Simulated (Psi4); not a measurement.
**H2 (hydrogen): wB97M-V/cc-pVQZ (sweep point 3)**

Aim: the vertical singlet–triplet gap of H2 (hydrogen) at wB97M-V/cc-pVQZ (sweep point 3), from 2 runs. 

The calculation is run with Psi4 1.11.

**Experimental background.**

H₂ is two protons held by a single σ bond made of one electron pair, and its light nuclei make zero-point motion and isotopic mass matter in almost every measured energy. Coulomb explosion imaging of a supersonic jet gives an equilibrium distance of 1.34 a.u., from a Morse fit to the measured potential [9]. This is unusually short against the accepted value of about 1.4 a.u. and is a poor test of a calculated bond length.

The strength of the bond has been measured very precisely in D₂. Laser spectroscopy of a supersonic beam gives an adiabatic ionization energy of 124745.39374 ± 0.00003 cm⁻¹ between rovibrational ground levels, and a thermochemical cycle then gives D₀ = 36748.36228 ± 0.00003 cm⁻¹ for the centroid of the N = 0 level [5]. The static well depth of D₂ is greater than D₀ by the zero-point energy, roughly 0.19 eV. The static adiabatic ionization energy lies above the measured one by roughly 0.09 eV, because the ion is more weakly bound and has less zero-point energy.

Rotation of H₂ appears in the Raman spectrum of para-enriched gas at about 3 bar and room temperature, with lines at 355 (J = 0→2), 586 (1→3), 812 (2→4) and 1032 cm⁻¹ (3→5) [6]. High in the ground-state well, the v = 11 levels of H₂ with J = 1, 3, 4 and 5 lie at 32937.7554 ± 0.0016, 33186.4791 ± 0.0016, 33380.1025 ± 0.0033 and 33615.5371 ± 0.0018 cm⁻¹ above v = 0, J = 0; they were extracted from two-photon EF–X transitions using known EF level energies [7]. They test the anharmonic part of the potential, not a harmonic frequency.

Electronic excitation weakens the bond. In VUV absorption of D₂, the B state has its v = 0 and v = 1 levels (J = 0) at 90633.47 and 91575.79 cm⁻¹ above the ground level, each ± 0.03 cm⁻¹ [4], a much smaller vibrational spacing than in the ground state. The C ¹Πᵤ⁻ level with v = 0, J = 1 lies at 99424.672 ± 0.006 cm⁻¹, an earlier laser value quoted in [4]. The Q(1) line of the D–X (0,0) band of D₂ is at 113162.66 ± 0.06 cm⁻¹ [8].

Electron energy loss shows broader envelopes. Fits averaged over beam energies of 14–25 keV put the main excitation peak at 12.67 ± 0.02 eV in H₂ and 12.80 ± 0.04 eV in D₂, for gas at about 30 K [2]. A fit with three excitation peaks at 18.6 keV, on gas with 96 % D₂, gives 11.793 ± 0.020, 12.730 ± 0.005 and 14.875 ± 0.011 eV [3]. The two D₂ values near 12.8 eV are not the same quantity: the first is the only excitation peak in its fit, the second is one of three.

The closed shell interacts only weakly with rare gases. At room temperature, the second virial coefficient of the deuteron shielding of dilute D₂, after subtraction of an estimated bulk susceptibility term, is −0.55 ± 0.20 in He, 0.27 ± 0.09 in Ne and −3.78 ± 0.62 ppm mL/mol in Ar [1]. The Ne value is a small difference of two large terms and is opposite in sign to the calculated −0.38 ppm mL/mol, so its sign is not secure.

Sources

[1] "Weak intermolecular interactions in gas-phase NMR" (2011, arXiv:1107.5261)
[2] "Electron scattering on hydrogen and deuterium molecules at 14-25 keV by the "Troitsk nu-mass" experiment" (2016, arXiv:1603.04243)
[3] "Precision measurement of the electron energy-loss function in tritium and deuterium gas for the KATRIN experiment" (2021, arXiv:2105.06930)
[4] "VUV Fourier-transform absorption study of the Lyman and Werner bands in D2" (2012, arXiv:1204.3024)
[5] "Improved Ionization and Dissociation Energies of the Deuterium Molecule" (2022, arXiv:2202.00532)
[6] "Reconversion of Parahydrogen Gas in Surfactant-Coated Glass NMR Tubes" (2023, doi:10.3390/molecules28052329)
[7] "Precision measurements and test of molecular theory in highly excited vibrational states of H2 (v = 11)" (2016, doi:10.1007/s00340-016-6570-1)
[8] "VUV Spectroscopic Study of the D^1\Pi State of Molecular Deuterium" (2013, arXiv:1301.0415)
[9] "Determination of the He-He, Ne-Ne, Ar-Ar, and H$_{2}$ interaction potential by wave function imaging" (2018, arXiv:1802.02787)

The runs below aren't set against these values.

**1. The molecule**

H2: 2 atoms, total charge 0, spin state singlet. As SMILES, `[H][H]`. The coordinates come from a PBE0-D4/def2-TZVP relaxation.

Bond lengths: H1–H2 0.746 Å.

**2. The energy at wB97M-V/cc-pVQZ (sweep point 3)**

input.inp reads:

```
memory 1600 mb

molecule {
  0 1
  H      0.60338955    -0.18746083     0.31274967
  H     -0.60338955     0.18746083    -0.31274967
  units au
  symmetry c1
}

set {
  basis cc-pVQZ
  puream true
  scf_type pk
  dft_radial_points 99
  dft_spherical_points 590
}

E, wfn = energy('wb97m-v', return_wfn=True)
```

Launch:

```console
$ psi4 -n 1 input.inp input.out
```

input.out:

```text
[...]
  Running in c1 symmetry.
[...]
  Nuclear repulsion =    0.709214244738328
[...]
  Multiplicity = 1
[...]
  Nalpha       = 1
  Nbeta        = 1
[...]
    Number of basis functions: 60
[...]
   @RKS iter   1:    -1.16056832424179   -2.69799e-01   9.68509e-04 ADIIS/DIIS
[...]
   @RKS iter   4:    -1.16200688627829   -4.44908e-07   8.07707e-07 DIIS
[...]
    Orbital Energies [Eh]
    ---------------------
    Doubly Occupied:
       1A     -0.531311
    Virtual:
       2A      0.113489     3A      0.197884     4A      0.436107
       5A      0.447376     6A      0.447376     7A      0.735952
       8A      0.749170     9A      0.749170    10A      1.036854
      11A      1.184349    12A      1.416328    13A      1.799433
      14A      1.799434    15A      1.976414    16A      1.976414
      17A      2.188201    18A      2.214192    19A      2.214192
      20A      2.406144    21A      2.406144    22A      2.406731
      23A      2.406732    24A      2.837030    25A      3.127426
[...]
  @RKS Final Energy:    -1.16200688627829
   => Energetics <=
    Nuclear Repulsion Energy =              0.7092142447383283
    One-Electron Energy =                  -2.4950685419920675
    Two-Electron Energy =                   0.9574808603070506
    DFT Exchange-Correlation Energy =      -0.3425340138125786
    Empirical Dispersion Energy =           0.0000000000000000
    VV10 Nonlocal Energy =                  0.0089005644809817
    Total Energy =                         -1.1620068862782857
[...]
 Multipole Moments:
 ------------------------------------------------------------------------------------
     Multipole            Electronic (a.u.)      Nuclear  (a.u.)        Total (a.u.)
 ------------------------------------------------------------------------------------
 L = 1.  Multiply by 2.5417464519 to convert [e a0] to [Debye]
 Dipole X            :         -0.0000000            0.0000000           -0.0000000
 Dipole Y            :          0.0000000            0.0000000            0.0000000
 Dipole Z            :         -0.0000000            0.0000000           -0.0000000
 Magnitude           :                                                    0.0000000
[...]
```

It took 12 s on 1 thread of Intel Xeon Platinum 8259CL at 2.50GHz (Skylake/Cascade Lake), shared host; peak memory 0.74 GiB.

**3. The triplet at the same level**

job.dat reads:

```
memory 1600 mb

molecule molecule1 {
  0 3
  H      0.60338955    -0.18746083     0.31274967
  H     -0.60338955     0.18746083    -0.31274967
  units bohr
  symmetry c1
}

set globals {
  reference uks
  puream true
  scf_type pk
  dft_radial_points 99
  dft_spherical_points 590
  maxiter 150
}

e = energy('wb97m-v/cc-pVQZ')
print_variables()
```

Launch:

```console
$ psi4 job.dat job.out -n 1
```

job.out:

```text
[...]
  Running in c1 symmetry.
[...]
  Nuclear repulsion =    0.709214244738328
[...]
  Multiplicity = 3
[...]
  Nalpha       = 2
  Nbeta        = 0
[...]
    Number of basis functions: 60
[...]
   @UKS iter   1:    -0.75376147744393    1.37008e-01   2.22804e-03 DIIS/ADIIS
[...]
   @UKS iter   5:    -0.77406927338176   -3.63151e-08   3.78306e-07 DIIS
[...]
   @S^2 Observed:                2.000000000E+00
[...]
    Orbital Energies [Eh]
    ---------------------
    Alpha Occupied:
       1A     -0.756385     2A     -0.177767
    Alpha Virtual:
       3A      0.137851     4A      0.321363     5A      0.339608
       6A      0.339608     7A      0.638095     8A      0.660741
       9A      0.660741    10A      0.976593    11A      1.045801
      12A      1.226695    13A      1.651305    14A      1.651306
      15A      1.767704    16A      1.767704    17A      1.978572
      18A      2.047878    19A      2.047878    20A      2.229874
      21A      2.229874    22A      2.259111    23A      2.259112
      24A      2.647089    25A      2.886115    26A      3.178883
[...]
  @UKS Final Energy:    -0.77406927338176
   => Energetics <=
    Nuclear Repulsion Energy =              0.7092142447383283
    One-Electron Energy =                  -1.8534250675438138
    Two-Electron Energy =                   0.6651137203348512
    DFT Exchange-Correlation Energy =      -0.3037368689503662
    Empirical Dispersion Energy =           0.0000000000000000
    VV10 Nonlocal Energy =                  0.0087646980392375
    Total Energy =                         -0.7740692733817629
[...]
 Multipole Moments:
 ------------------------------------------------------------------------------------
     Multipole            Electronic (a.u.)      Nuclear  (a.u.)        Total (a.u.)
 ------------------------------------------------------------------------------------
 L = 1.  Multiply by 2.5417464519 to convert [e a0] to [Debye]
 Dipole X            :          0.0000000            0.0000000            0.0000000
 Dipole Y            :          0.0000000            0.0000000            0.0000000
 Dipole Z            :         -0.0000000            0.0000000           -0.0000000
 Magnitude           :                                                    0.0000000
[...]
```

Run time: 15 s. Hardware: 1 thread of Intel Xeon Platinum 8259CL at 2.50GHz (Skylake/Cascade Lake), shared host; peak memory 0.74 GiB.

**4. What came out**

At wB97M-V/cc-pVQZ (sweep point 3):

| quantity | value |
| --- | --- |
| singlet: total energy | -1.16201 Eh |
| singlet: dipole moment | 0.00 D |
| singlet: HOMO energy | -14.46 eV |
| singlet: LUMO energy | 3.09 eV |
| singlet: HOMO–LUMO gap | 17.55 eV |
| triplet: total energy | -0.77407 Eh |
| triplet: dipole moment | 0.00 D |
| triplet: HOMO energy (highest over α and β) | -4.84 eV |
| triplet: ⟨S²⟩ | 2.000 |
| vertical energy of the triplet above the singlet | 10.556 eV |

What this shows: At this shape the triplet lies 10.56 eV (243 kcal/mol) above the singlet.
